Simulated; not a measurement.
# C₄H₆BCl: one molecule under many settings, part 2 of 2

Gaussian basis; the settings change from run to run.

## Step 7: revPBE/def2-SVP

Set apart from the defaults: D4 dispersion, relativity set to scalar.

in.yaml

```yaml
crystal:
  periodic: [false, false, false]
  atoms:
    - {symbol: C, position_ang: [-0.051455, -1.979314, 0.555106]}
    - {symbol: C, position_ang: [-0.555007, -0.778634, 0.315046]}
    - {symbol: B, position_ang: [-1.486989, 0.225289, -0.257232]}
    - {symbol: Cl, position_ang: [-2.945447, 0.628360, -1.072408]}
    - {symbol: C, position_ang: [-0.141474, 0.684557, 0.329615]}
    - {symbol: C, position_ang: [1.056772, 1.162930, -0.462250]}
    - {symbol: H, position_ang: [0.952468, -2.117945, 0.949865]}
    - {symbol: H, position_ang: [-0.629690, -2.878396, 0.363345]}
    - {symbol: H, position_ang: [-0.220035, 1.139991, 1.322744]}
    - {symbol: H, position_ang: [1.993151, 0.932161, 0.053132]}
    - {symbol: H, position_ang: [1.013971, 2.243137, -0.619999]}
    - {symbol: H, position_ang: [1.090635, 0.682664, -1.442964]}
basis:
  gaussian: {orbitals: def2-SVP}
hamiltonian: {xc: {name: revPBE}, dispersion: d4, pseudopotentials: {relativity: scalar}}
output: {forces: true}
```

The run is started by

```bash
$ dft run in.yaml --threads 4 --pin off --events-out ev --progress --plain --max-ram 10444MiB
```

What it wrote, cut to the lines that bear on the results:

```text
Functional definition: revPBE
  name "revPBE"
  cite "Zhang & Yang, Phys. Rev. Lett. 80, 890 (1998) doi:10.1103/PhysRevLett.80.890"
  cite "Perdew, Burke & Ernzerhof, Phys. Rev. Lett. 77, 3865 (1996) doi:10.1103/PhysRevLett.77.3865"
[...]
1329 factors; their error is unknown
[...]
mean field -17468.23943316 eV, -641.9459587706 hartree, gradient 3.5e-5 eV, S^2 0.000000; 0 other end points of the search recorded, 0 dependent functions left out
[...]
reference -17468.23947670 eV, -641.9459603708 hartree; 26, 26 occupied and 92, 92 virtual orbitals, 1329 factors
Total energy: -17469.06904407 eV, -641.9764464094 hartree
Relativity: scalar
Atom 0 at    -0.051455    -1.979314     0.555106 Å, force     0.293016    -0.580422     0.131092 eV/Å
Atom 1 at    -0.555007    -0.778634     0.315046 Å, force    -0.387868     0.502968    -0.070593 eV/Å
Atom 2 at    -1.486989     0.225289    -0.257232 Å, force    -0.201776     0.069056    -0.048672 eV/Å
Atom 3 at    -2.945447     0.628360    -1.072408 Å, force    -0.494362     0.139525    -0.279103 eV/Å
Atom 4 at    -0.141474     0.684557     0.329615 Å, force     0.148449     0.083824    -0.165928 eV/Å
Atom 5 at     1.056772     1.162930    -0.462250 Å, force    -0.122904    -0.050382     0.116051 eV/Å
Atom 6 at     0.952468    -2.117945     0.949865 Å, force     0.591164    -0.105542     0.228761 eV/Å
Atom 7 at    -0.629690    -2.878396     0.363345 Å, force    -0.326648    -0.545069    -0.106524 eV/Å
Atom 8 at    -0.220035     1.139991     1.322744 Å, force    -0.039193     0.262226     0.534158 eV/Å
Atom 9 at     1.993151     0.932161     0.053132 Å, force     0.512878    -0.107970     0.251856 eV/Å
Atom 10 at     1.013971     2.243137    -0.619999 Å, force    -0.002806     0.563402    -0.093115 eV/Å
Atom 11 at     1.090635     0.682664    -1.442964 Å, force     0.030050    -0.231617    -0.497984 eV/Å
Dipole moment:     0.191887    -0.041126     0.072662 e Å
```

It took 0.75 s on 4 threads, shared host.

Largest force 0.663 eV/Å, dipole 1.01 D.

## Step 8: B3LYP5/def2-mTZVP

Set apart from the defaults: atoms shaken by 0.08 Å, high accuracy.

in.yaml

```yaml
crystal:
  periodic: [false, false, false]
  atoms:
    - {symbol: C, position_ang: [-0.024884, -1.960201, 0.659884]}
    - {symbol: C, position_ang: [-0.684079, -0.771186, 0.261504]}
    - {symbol: B, position_ang: [-1.492497, 0.221494, -0.133631]}
    - {symbol: Cl, position_ang: [-2.981748, 0.529629, -1.082302]}
    - {symbol: C, position_ang: [-0.082543, 0.602077, 0.380725]}
    - {symbol: C, position_ang: [1.066623, 1.169809, -0.452002]}
    - {symbol: H, position_ang: [0.923419, -2.139611, 0.966207]}
    - {symbol: H, position_ang: [-0.648714, -3.035055, 0.510941]}
    - {symbol: H, position_ang: [-0.309378, 1.130243, 1.219133]}
    - {symbol: H, position_ang: [1.984267, 0.851959, 0.161432]}
    - {symbol: H, position_ang: [0.888214, 2.249540, -0.639708]}
    - {symbol: H, position_ang: [1.041519, 0.662212, -1.550583]}
basis:
  gaussian: {orbitals: def2-mTZVP}
hamiltonian: {xc: {name: B3LYP5}}
accuracy: high
output: {forces: true}
```

Launched as before.

What it wrote, cut to the lines that bear on the results:

```text
Functional definition: B3LYP5
  name "B3LYP5"
  cite "Stephens, Devlin, Chabalowski & Frisch, J. Phys. Chem. 98, 11623 (1994) doi:10.1021/j100096a001"
  cite "Becke, Phys. Rev. A 38, 3098 (1988) doi:10.1103/PhysRevA.38.3098"
  cite "Lee, Yang & Parr, Phys. Rev. B 37, 785 (1988) doi:10.1103/PhysRevB.37.785"
  cite "Vosko, Wilk & Nusair, Can. J. Phys. 58, 1200 (1980) doi:10.1139/p80-159"
[...]
2838 factors; integrals over basis functions are off by at most 1.8e-8 eV
[...]
mean field -17438.57004767 eV, -640.8556289645 hartree, gradient 5.3e-8 eV, S^2 0.000000; 0 other end points of the search recorded, 0 dependent functions left out
[...]
reference -17438.57009592 eV, -640.8556307378 hartree; 26, 26 occupied and 109, 109 virtual orbitals, 2838 factors
Total energy: -17438.57009592 eV, -640.8556307378 hartree
[...]
Atom 2 at    -1.492497     0.221494    -0.133631 Å, force    -3.949551     3.781150    -3.334292 eV/Å
Atom 3 at    -2.981748     0.529629    -1.082302 Å, force     0.554844     0.108215     0.584447 eV/Å
Atom 4 at    -0.082543     0.602077     0.380725 Å, force    -1.298545     0.378522    -3.524860 eV/Å
Atom 5 at     1.066623     1.169809    -0.452002 Å, force    -0.003754    -1.861236    -1.221681 eV/Å
Atom 6 at     0.923419    -2.139611     0.966207 Å, force     2.884469     0.280460     0.978482 eV/Å
Atom 7 at    -0.648714    -3.035055     0.510941 Å, force     1.625876     2.901869     0.427702 eV/Å
Atom 8 at    -0.309378     1.130243     1.219133 Å, force     0.097924     1.268484     3.163183 eV/Å
Atom 9 at     1.984267     0.851959     0.161432 Å, force    -0.652739     1.111105    -1.540722 eV/Å
Atom 10 at     0.888214     2.249540    -0.639708 Å, force     0.709691    -0.551106     0.458724 eV/Å
Atom 11 at     1.041519     0.662212    -1.550583 Å, force     0.431494     0.981663     2.584553 eV/Å
Dipole moment:     0.347577    -0.147647     0.228746 e Å
```

It took 3.9 s on 4 threads, shared host; peak memory 0.64 GiB.

Largest force 11.446 eV/Å, dipole 2.12 D.

## Step 9: BHLYP/aug-pcseg-2

Options: unrestricted orbitals, D3(BJ) with three-body dispersion.

in.yaml

```yaml
crystal:
  periodic: [false, false, false]
  atoms:
    - {symbol: C, position_ang: [-0.051455, -1.979314, 0.555106]}
    - {symbol: C, position_ang: [-0.555007, -0.778634, 0.315046]}
    - {symbol: B, position_ang: [-1.486989, 0.225289, -0.257232]}
    - {symbol: Cl, position_ang: [-2.945447, 0.628360, -1.072408]}
    - {symbol: C, position_ang: [-0.141474, 0.684557, 0.329615]}
    - {symbol: C, position_ang: [1.056772, 1.162930, -0.462250]}
    - {symbol: H, position_ang: [0.952468, -2.117945, 0.949865]}
    - {symbol: H, position_ang: [-0.629690, -2.878396, 0.363345]}
    - {symbol: H, position_ang: [-0.220035, 1.139991, 1.322744]}
    - {symbol: H, position_ang: [1.993151, 0.932161, 0.053132]}
    - {symbol: H, position_ang: [1.013971, 2.243137, -0.619999]}
    - {symbol: H, position_ang: [1.090635, 0.682664, -1.442964]}
basis:
  gaussian: {orbitals: aug-pcseg-2}
magnetization: {spin_polarized: true, initial_magnetization: 0}
hamiltonian: {xc: {name: BHLYP}, dispersion: d3bjatm}
output: {forces: true}
```

Same command.

What it wrote, cut to the lines that bear on the results:

```text
Functional definition: BHLYP
  name "BHLYP"
  cite "Becke, J. Chem. Phys. 98, 1372 (1993) doi:10.1063/1.464304"
  cite "Becke, Phys. Rev. A 38, 3098 (1988) doi:10.1103/PhysRevA.38.3098"
  cite "Lee, Yang & Parr, Phys. Rev. B 37, 785 (1988) doi:10.1103/PhysRevB.37.785"
[...]
1930 factors; their error is unknown
[...]
mean field -17442.91049871 eV, -641.0151375982 hartree, gradient 2.2e-5 eV, S^2 0.000000; 1 other end points of the search recorded, 0 dependent functions left out
[...]
reference -17442.91073761 eV, -641.0151463775 hartree; 26, 26 occupied and 392, 392 virtual orbitals, 1930 factors
Total energy: -17443.27521428 eV, -641.0285406481 hartree
Atom 0 at    -0.051455    -1.979314     0.555106 Å, force    -0.116111     0.211864    -0.048065 eV/Å
Atom 1 at    -0.555007    -0.778634     0.315046 Å, force     0.160987    -0.314158     0.016344 eV/Å
Atom 2 at    -1.486989     0.225289    -0.257232 Å, force     0.301689    -0.104436     0.130977 eV/Å
Atom 3 at    -2.945447     0.628360    -1.072408 Å, force     0.016802    -0.007646     0.014608 eV/Å
Atom 4 at    -0.141474     0.684557     0.329615 Å, force    -0.133406     0.033881     0.244036 eV/Å
Atom 5 at     1.056772     1.162930    -0.462250 Å, force     0.169898     0.073081    -0.152345 eV/Å
Atom 6 at     0.952468    -2.117945     0.949865 Å, force    -0.359145     0.061179    -0.132611 eV/Å
Atom 7 at    -0.629690    -2.878396     0.363345 Å, force     0.203928     0.314454     0.065270 eV/Å
Atom 8 at    -0.220035     1.139991     1.322744 Å, force     0.033536    -0.151987    -0.323453 eV/Å
Atom 9 at     1.993151     0.932161     0.053132 Å, force    -0.291915     0.064671    -0.153547 eV/Å
Atom 10 at     1.013971     2.243137    -0.619999 Å, force     0.016376    -0.325466     0.048475 eV/Å
Atom 11 at     1.090635     0.682664    -1.442964 Å, force    -0.002638     0.144562     0.290308 eV/Å
Dipole moment:     0.240668    -0.070190     0.106695 e Å
```

It took 19 s on 4 threads, shared host; peak memory 2.6 GiB.

Largest force 0.388 eV/Å, dipole 1.31 D, ⟨S²⟩ 0.000.

## Step 10: LC-wPBE/def2-TZVPD

This run has charge +1, multiplicity 2, a grid of angular degree 11, high accuracy.

in.yaml: that of step 9 with these lines changed.

```diff
@@ -16,5 +16,7 @@
 basis:
-  gaussian: {orbitals: aug-pcseg-2}
-magnetization: {spin_polarized: true, initial_magnetization: 0}
-hamiltonian: {xc: {name: BHLYP}, dispersion: d3bjatm}
+  gaussian: {orbitals: def2-TZVPD, final_grid: {core_spheres: 5, valence_spheres: 4, degree: 11}}
+total_charge: 1
+magnetization: {spin_polarized: true, initial_magnetization: 1}
+hamiltonian: {xc: {name: LC-wPBE}}
+accuracy: high
 output: {forces: true}
```

The command is unchanged.

What it wrote, cut to the lines that bear on the results:

```text
Functional definition: LC-wPBE
  name "LC-wPBE"
  cite "Vydrov & Scuseria, J. Chem. Phys. 125, 234109 (2006) doi:10.1063/1.2409292"
  cite "Heyd & Scuseria, J. Chem. Phys. 120, 7274 (2004) doi:10.1063/1.1668634"
  cite "Ernzerhof & Perdew, J. Chem. Phys. 109, 3313 (1998) doi:10.1063/1.476928"
  cite "Perdew, Burke & Ernzerhof, Phys. Rev. Lett. 77, 3865 (1996) doi:10.1103/PhysRevLett.77.3865"
  parent pbe
[...]
4558 factors; integrals over basis functions are off by at most 4.0e-9 eV
1042 factors; integrals over basis functions are off by at most 2.4e-9 eV
[...]
mean field -17429.20117418 eV, -640.5113292143 hartree, gradient 6.5e-8 eV, S^2 0.756876; 6 other end points of the search recorded, 0 dependent functions left out
[...]
reference -17429.20117418 eV, -640.5113292143 hartree; 26, 25 occupied and 259, 260 virtual orbitals, 4558 factors
[...]
Atom 2 at    -1.486989     0.225289    -0.257232 Å, force    -5.462468     0.946053    -2.606943 eV/Å
Atom 3 at    -2.945447     0.628360    -1.072408 Å, force     1.961073    -0.527436     1.118688 eV/Å
Atom 4 at    -0.141474     0.684557     0.329615 Å, force     3.042450    -2.345854     1.352323 eV/Å
Atom 5 at     1.056772     1.162930    -0.462250 Å, force    -0.776043     0.315054    -0.896500 eV/Å
Atom 6 at     0.952468    -2.117945     0.949865 Å, force    -0.088815     0.265686     0.182831 eV/Å
Atom 7 at    -0.629690    -2.878396     0.363345 Å, force     0.052715    -0.032708    -0.076901 eV/Å
Atom 8 at    -0.220035     1.139991     1.322744 Å, force    -0.858550     0.159480    -0.089423 eV/Å
Atom 9 at     1.993151     0.932161     0.053132 Å, force    -0.214224    -0.208781     0.272460 eV/Å
Atom 10 at     1.013971     2.243137    -0.619999 Å, force     0.011555    -0.077689     0.067060 eV/Å
Atom 11 at     1.090635     0.682664    -1.442964 Å, force     0.109557     0.028966     0.040230 eV/Å
Dipole moment:     0.410144    -0.211307     0.260787 e Å
```

It took 24 s on 4 threads, shared host; peak memory 3 GiB.

Largest force 6.126 eV/Å, ⟨S²⟩ 0.757.

## Step 11: All runs side by side

| level | charge | multiplicity | geometry | functions | energy (eV) | time |
| --- | --- | --- | --- | --- | --- | --- |
| LC-wPBE/6-31G* | 0 | 3 | relaxed | 106 | -17433.071 | 6 s |
| wB97X-V/pcseg-2 | 0 | 1 | relaxed | 268 | -17442.726 | 5.5 s |
| wPBEh/def2-TZVP | 0 | 3 | shaken | 228 | -17426.986 | 6 s |
| r2SCANh/x2c-TZVPPall | 0 | 1 | shaken | 281 | -17478.808 | 6.5 s |
| r2SCANh/x2c-TZVPPall | 0 | 1 | relaxed | 281 | -17482.208 | 3 s |
| revPBE/def2-SVP | 0 | 1 | relaxed | 118 | -17469.069 | 0.75 s |
| B3LYP5/def2-mTZVP | 0 | 1 | shaken | 135 | -17438.570 | 3.9 s |
| BHLYP/aug-pcseg-2 | 0 | 1 | relaxed | 418 | -17443.275 | 19 s |
| LC-wPBE/def2-TZVPD | 1 | 2 | relaxed | 285 | -17429.201 | 24 s |

## Step 12: Results

The summary covers parts 1 to 2.

| quantity | value |
| --- | --- |
| runs | 9 |
| quickest | revPBE/def2-SVP, 0.75 s |
| slowest | LC-wPBE/def2-TZVPD, 24 s |
| spread of total energies, same state and geometry | 39.5 eV |
| dipole, same state and geometry | 1.01 to 1.31 D |

What this shows: Run time spans a factor of 32, from revPBE/def2-SVP to LC-wPBE/def2-TZVPD. The jobs differ in tasks and options as well as level. Total energies at one charge and spin differ by 39 eV between levels, so only differences within one level mean anything. Some of these runs are scalar-relativistic and others not, which shifts the totals of all-electron atoms past neon by eV; core potentials, where a basis has them, take the core out of the total altogether. At the PBE0-D4/def2-TZVP geometry and in the same state, runs without warnings or point charges leave forces up to 0.66 eV/Å (revPBE/def2-SVP), against 11.4 eV/Å where the atoms were moved. At that geometry and state the dipole changes by 30 % between the lowest and highest value.
